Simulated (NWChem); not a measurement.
# LiI (Lithium Iodide) at BP86-D3(0)/6-31G(d)/SBKJC-VDZ (core potential, spherical functions)

Aim: the adiabatic electron affinity of LiI (Lithium Iodide) at BP86-D3(0)/6-31G*/SBKJC-VDZ (core potential, spherical functions), from 2 runs. 

The results are computed with NWChem 7.3.0.

2 further runs of the same task are left out: 1 that didn't finish, 1 set aside as unsound or not needed.

**Measured values to compare with.**

Huber and Herzberg, Constants of Diatomic Molecules quotes, for the gas: bond length 2.39192 Å; harmonic wavenumber 498.16 cm⁻¹.

The runs below are set against these values where they give the same quantity.

### 1 The structure to begin with

LiI has 2 atoms, charge 0, and is taken as a singlet. SMILES: `[Li][I]`. Geometry: the measured bond length. The run starts from this shape.

Bond lengths: Li1–I2 2.392 Å.

### 2 A structure relaxation at BP86-D3(0)/6-31G(d)/SBKJC-VDZ (core potential, spherical functions)

Contents of ili.nw:

```
start ili
title "Lithium Iodide"
memory total 2200 mb

geometry units angstroms noautoz
   Li     0.000000     0.000000     0.000000
   I      0.000000     0.000000     2.391924
end

basis "ao basis" spherical bse
   * library 6-31G* except I
   I library SBKJC-VDZ
end

ecp bse
   I library SBKJC-VDZ
end

dft
   xc becke88 perdew86
   disp vdw 3
   grid fine
   direct
   iterations 200
   print low
end

driver
   loose
   maxiter 50
end

freq
   temp 2 298.15 100
end

task dft optimize
task dft frequencies
```

On the command line:

```console
$ nwchem ili.nw > ili.out
```

The program printed:

```text
Northwest Computational Chemistry Package (NWChem) 7.3.0
             --------------------------------------------------------

           Job information
           ---------------

    nwchem branch   = 7.3.0
    use scalapack   = T
    input           = ili.nw
    prefix          = ili.
    data base       = ./ili.db
    status          = startup
    nproc           =        1

           Memory information
           ------------------

    heap     =     72089596 doubles =      550.0 Mbytes
    stack    =     72089601 doubles =      550.0 Mbytes
    global   =    144179200 doubles =     1100.0 Mbytes (distinct from heap & stack)
    total    =    288358397 doubles =     2200.0 Mbytes
    verify   = yes
    hardfail = no

           Directory information
           ---------------------

  0 permanent = .
  0 scratch   = .

                                NWChem Input Module
                                -------------------

                                  Lithium Iodide
                                  --------------

 Scaling coordinates for geometry "geometry" by  1.889725989
 (inverse scale =  0.529177249)

 ORDER OF PRIMARY AXIS IS BEING SET TO 4
 C4V symmetry detected

                             Geometry "geometry" -> ""
                             -------------------------

 Output coordinates in angstroms (scale by  1.889725989 to convert to a.u.)

  No.       Tag          Charge          X              Y              Z
 ---- ---------------- ---------- -------------- -------------- --------------
    1 Li                   3.0000     0.00000000     0.00000000    -2.26378521
    2 I                   53.0000     0.00000000     0.00000000     0.12813879

      Atomic Mass
      -----------

      Li                 7.016000
      I                126.900400

 Effective nuclear repulsion energy (a.u.)      35.1763612017

            Nuclear Dipole moment (a.u.)
            ----------------------------
        X                 Y               Z
 ---------------- ---------------- ----------------
     0.0000000000     0.0000000000     0.0000000000

      Symmetry information
      --------------------

 Group name             C4v
 Group number             18
 Group order               8
 No. of unique centers     2

      Symmetry unique atoms

     1    2

            XYZ format geometry
            -------------------
     2
 geometry
 Li                    0.00000000     0.00000000    -2.26378521
 I                     0.00000000     0.00000000     0.12813879

 ==============================================================================
                                internuclear distances
 ------------------------------------------------------------------------------
       center one      |      center two      | atomic units |  angstroms
 ------------------------------------------------------------------------------
    2 I                |   1 Li               |     4.52008  |     2.39192
 ------------------------------------------------------------------------------
                         number of included internuclear distances:          1
 ==============================================================================

 Summary of "ao basis" -> "" (spherical)
 ------------------------------------------------------------------------------
       Tag                 Description            Shells   Functions and Types
 ---------------- ------------------------------  ------  ---------------------
 I                         SBKJC-VDZ                 4        8   2s2p
 *                           6-31G*                all atoms except I

                 ECP       "ecp basis" -> "" (cartesian)
                -----
  [basis functions not shown]

                           NWChem Geometry Optimization
                           ----------------------------

                                  Lithium Iodide

 maximum gradient threshold         (gmax) =   0.004500
 rms gradient threshold             (grms) =   0.003000
 maximum cartesian step threshold   (xmax) =   0.018000
 rms cartesian step threshold       (xrms) =   0.012000
 fixed trust radius                (trust) =   0.300000
 maximum step size to saddle      (sadstp) =   0.100000
 energy precision                  (eprec) =   5.0D-06
 maximum number of steps          (nptopt) =   50
 initial hessian option           (inhess) =    0
 line search option               (linopt) =    1
 hessian update option            (modupd) =    1
 saddle point option              (modsad) =    0
 initial eigen-mode to follow     (moddir) =    0
 initial variable to follow       (vardir) =    0
 follow first negative mode     (firstneg) =    T
 apply conjugacy                    (opcg) =    F
 source of zmatrix                         =

          -------------------
          Energy Minimization
          -------------------

 Using diagonal initial Hessian

          --------
          Step   0
          --------

                         Geometry "geometry" -> "geometry"
                         ---------------------------------

 Output coordinates in angstroms (scale by  1.889725989 to convert to a.u.)

  No.       Tag          Charge          X              Y              Z
 ---- ---------------- ---------- -------------- -------------- --------------
    1 Li                   3.0000     0.00000000     0.00000000    -2.26378521
    2 I                   53.0000     0.00000000     0.00000000     0.12813879

      Atomic Mass
      -----------

      Li                 7.016000
      I                126.900400

 Effective nuclear repulsion energy (a.u.)      35.1763612017

[... 49 lines left out ...]
   convergence    iter        energy       DeltaE   RMS-Dens  Diis-err    time
[... 9 lines left out ...]
      One electron energy =      -38.162594988226
[... 1 line left out ...]
    Exchange-Corr. energy =       -4.178009331335
[... 26 lines left out ...]
@ ---- ---------------- -------- -------- -------- -------- -------- --------
[... 15 lines left out ...]
   convergence    iter        energy       DeltaE   RMS-Dens  Diis-err    time
[... 7 lines left out ...]
      One electron energy =      -38.137409408750
[... 1 line left out ...]
    Exchange-Corr. energy =       -4.177389910649
[... 20 lines left out ...]
     step= 1.00 grad=-8.4D-05 hess= 5.8D-06 energy=    -19.062355 mode=restrict
[... 24 lines left out ...]
            Nuclear Dipole moment (a.u.)
[... 38 lines left out ...]
         Total DFT energy =      -19.062520400467
[... 1 line left out ...]
           Coulomb energy =       18.582891781695
[... 1 line left out ...]
 Nuclear repulsion energy =        4.591969343084
[... 42 lines left out ...]
   convergence    iter        energy       DeltaE   RMS-Dens  Diis-err    time
[... 8 lines left out ...]
      One electron energy =      -37.976111384049
[... 1 line left out ...]
    Exchange-Corr. energy =       -4.173169317419
[... 20 lines left out ...]
     step= 1.00 grad=-1.3D-04 hess= 6.3D-05 energy=    -19.062593 mode=accept
[... 24 lines left out ...]
            Nuclear Dipole moment (a.u.)
[... 24 lines left out ...]
         Total DFT energy =    -19.062592577767
[... 25 lines left out ...]
   convergence    iter        energy       DeltaE   RMS-Dens  Diis-err    time
[... 7 lines left out ...]
      One electron energy =      -37.968444408848
[... 1 line left out ...]
    Exchange-Corr. energy =       -4.172984615112
[... 20 lines left out ...]
     step= 1.00 grad=-1.0D-06 hess= 4.9D-07 energy=    -19.062593 mode=accept
[... 24 lines left out ...]
            Nuclear Dipole moment (a.u.)
[... 24 lines left out ...]
         Total DFT energy =    -19.062593107656
[... 13 lines left out ...]
      Optimization converged
[... 24 lines left out ...]
            Nuclear Dipole moment (a.u.)
[... 60 lines left out ...]
         Total DFT energy =      -19.062595016857
[... 1 line left out ...]
           Coulomb energy =       18.536838088975
[... 1 line left out ...]
 Nuclear repulsion energy =        4.542053910668
[... 40 lines left out ...]
       Convergence  1.0D-04
[... 12 lines left out ...]
 Derivative Dipole
[... 2 lines left out ...]
 d_dipole_x/<atom=   1,x> =     0.6367     [    3.0584]
[... 1 line left out ...]
 d_dipole_x/<atom=   1,z> =    -0.0000     [   -0.0000]
[... 1 line left out ...]
 d_dipole_x/<atom=   2,y> =     0.0000     [    0.0000]
[... 2 lines left out ...]
 Y vector of derivative dipole (au) [debye/angstrom]
[... 1 line left out ...]
 d_dipole_y/<atom=   1,y> =     0.6367     [    3.0584]
[... 1 line left out ...]
 d_dipole_y/<atom=   2,x> =     0.0000     [    0.0000]
[... 1 line left out ...]
 d_dipole_y/<atom=   2,z> =    -0.0000     [   -0.0000]
[... 2 lines left out ...]
 d_dipole_z/<atom=   1,x> =    -0.0000     [   -0.0000]
[... 1 line left out ...]
 d_dipole_z/<atom=   1,z> =     0.8634     [    4.1469]
[... 1 line left out ...]
 d_dipole_z/<atom=   2,y> =    -0.0000     [   -0.0000]
[... 50 lines left out ...]
          MASS-WEIGHTED NUCLEAR HESSIAN (Hartree/Bohr/Bohr/Kamu)
[... 16 lines left out ...]
                    1           2           3           4           5           6

 Frequency        -10.93      -10.93       -3.46       -3.46       -2.82      469.41

           1    -0.27361     0.26007    -0.00528     0.00207     0.00000     0.00000
[... 4 lines of this table left out ...]
           6    -0.00000    -0.00000    -0.00000    -0.00000    -0.08641     0.02033

 ----------------------------------------------------------------------------
 Normal Eigenvalue ||         Derivative Dipole Moments (debye/angs)
  Mode   [cm**-1]  ||      [d/dqX]             [d/dqY]           [d/dqZ]
 ------ ---------- || ------------------ ------------------ -----------------
    1      -10.931 ||      -0.840               0.798             0.000
    2      -10.931 ||       0.798               0.840             0.000
    3       -3.464 ||      -0.237              -0.093            -0.000
    4       -3.464 ||       0.093              -0.237            -0.000
    5       -2.819 ||      -0.000               0.000             0.000
    6      469.413 ||       0.000              -0.000            -1.608
 ----------------------------------------------------------------------------

 ----------------------------------------------------------------------------
 Normal Eigenvalue ||                 Infra Red Intensities
  Mode   [cm**-1]  || [atomic units] [(debye/angs)**2] [(KM/mol)] [arbitrary]
 ------ ---------- || -------------- ----------------- ---------- -----------
    1      -10.931 ||    0.058182           1.342        56.719      14.914
    2      -10.931 ||    0.058182           1.342        56.719      14.914
    3       -3.464 ||    0.002799           0.065         2.729       0.717
    4       -3.464 ||    0.002799           0.065         2.729       0.717
    5       -2.819 ||    0.000000           0.000         0.000       0.000
    6      469.413 ||    0.112116           2.587       109.296      28.738
 ----------------------------------------------------------------------------

        Vibrational analysis via the FX method
  --- with translations and rotations projected out ---
  --- via the Eckart algorithm                      ---
 Dependent rotation vector no.                    3
  found in ECKART; assuming linear geometry
 Projected Nuclear Hessian trans-rot subspace norm:4.8148D-35
                         (should be close to zero!)

          --------------------------------------------------------
          MASS-WEIGHTED PROJECTED HESSIAN (Hartree/Bohr/Bohr/Kamu)
          --------------------------------------------------------

               1            2            3            4            5            6
   ----- ----- ----- ----- -----
    1    0.00000D+00
    2    0.00000D+00  0.00000D+00
    3    0.00000D+00 -2.30272D-24  7.90438D+00
    4    0.00000D+00  0.00000D+00  1.35361D-25  0.00000D+00
    5    1.35361D-26  0.00000D+00 -4.33156D-25  0.00000D+00  0.00000D+00
    6    0.00000D+00  4.33156D-25 -1.85858D+00 -2.22795D-26  0.00000D+00  4.37013D-01

 center of mass
 --------------
 x =   0.00000000 y =   0.00000000 z =   0.05160906

 moments of inertia (a.u.)
 ------------------
         142.119223394057           0.000000000000           0.000000000000
           0.000000000000         142.119223394057           0.000000000000
           0.000000000000           0.000000000000           0.000000000000

 Rotational Constants
 --------------------
 A=   0.000000 cm-1  (  0.000000 K)
 B=   0.423589 cm-1  (  0.609437 K)
 C=   0.423589 cm-1  (  0.609437 K)

 Temperature                      =   298.15K
 frequency scaling parameter      =   1.0000

 Linear Molecule

 Zero-Point correction to Energy  =    0.671 kcal/mol  (  0.001069 au)
 Thermal correction to Energy     =    2.307 kcal/mol  (  0.003676 au)
 Thermal correction to Enthalpy   =    2.899 kcal/mol  (  0.004620 au)

 Total Entropy                    =   55.596 cal/mol-K
   - Translational                =   40.570 cal/mol-K (mol. weight = 133.9164)
   - Rotational                   =   14.287 cal/mol-K (symmetry #  =        1)
   - Vibrational                  =    0.739 cal/mol-K

 Cv (constant volume heat capacity) =    6.283 cal/mol-K
   - Translational                  =    2.979 cal/mol-K
   - Rotational                     =    1.986 cal/mol-K
   - Vibrational                    =    1.317 cal/mol-K

 Temperature                      =   100.00K
 frequency scaling parameter      =   1.0000

 Linear Molecule

 Zero-Point correction to Energy  =    0.671 kcal/mol  (  0.001069 au)
 Thermal correction to Energy     =    1.169 kcal/mol  (  0.001863 au)
 Thermal correction to Enthalpy   =    1.368 kcal/mol  (  0.002179 au)

 Total Entropy                    =   47.281 cal/mol-K
   - Translational                =   35.146 cal/mol-K (mol. weight = 133.9164)
   - Rotational                   =   12.117 cal/mol-K (symmetry #  =        1)
   - Vibrational                  =    0.018 cal/mol-K

 Cv (constant volume heat capacity) =    5.072 cal/mol-K
   - Translational                  =    2.979 cal/mol-K
   - Rotational                     =    1.986 cal/mol-K
   - Vibrational                    =    0.106 cal/mol-K

          -------------------------------------------------
          NORMAL MODE EIGENVECTORS IN CARTESIAN COORDINATES
          -------------------------------------------------
             (Projected Frequencies expressed in cm-1)

                    1           2           3           4           5           6

 P.Frequency       -0.00        0.00        0.00        0.00        0.00      469.49

           1     0.00000     0.37753     0.00000     0.00000     0.00000     0.00000
[... 4 lines of this table left out ...]
           6    -0.08641     0.00000     0.00000     0.00000     0.00000     0.02032

 ----------------------------------------------------------------------------
 Normal Eigenvalue ||    Projected Derivative Dipole Moments (debye/angs)
  Mode   [cm**-1]  ||      [d/dqX]             [d/dqY]           [d/dqZ]
 ------ ---------- || ------------------ ------------------ -----------------
    1       -0.000 ||      -0.000               0.000             0.000
    2        0.000 ||       1.155               0.000            -0.000
    3        0.000 ||       0.000               1.155             0.000
    4        0.000 ||      -0.271               0.000             0.000
    5        0.000 ||       0.000              -0.271            -0.000
    6      469.487 ||       0.000              -0.000            -1.608
 ----------------------------------------------------------------------------

 ----------------------------------------------------------------------------
 Normal Eigenvalue ||           Projected Infra Red Intensities
  Mode   [cm**-1]  || [atomic units] [(debye/angs)**2] [(KM/mol)] [arbitrary]
 ------ ---------- || -------------- ----------------- ---------- -----------
    1       -0.000 ||    0.000000           0.000         0.000       0.000
    2        0.000 ||    0.057786           1.333        56.333      14.812
    3        0.000 ||    0.057786           1.333        56.333      14.812
    4        0.000 ||    0.003195           0.074         3.115       0.819
    5        0.000 ||    0.003195           0.074         3.115       0.819
    6      469.487 ||    0.112116           2.587       109.296      28.738
 ----------------------------------------------------------------------------

 vib:animation  F

 Task  times  cpu:        6.2s     wall:        6.2s
 Total times  cpu:        7.8s     wall:        7.8s
```

Wall time 8.4 s (1 thread of INTEL XEON PLATINUM 8581C at 2.30GHz (Emerald Rapids), shared host); peak memory 0.13 GiB.

Step by step:

```csv
step,energy from the first frame kept (eV)
0,0.0000
1,-0.0066
2,-0.0086
3,-0.0086
```

After the run. Bond lengths: Li1–I2 2.447 Å.

(Part 1 of 2 ends here.)
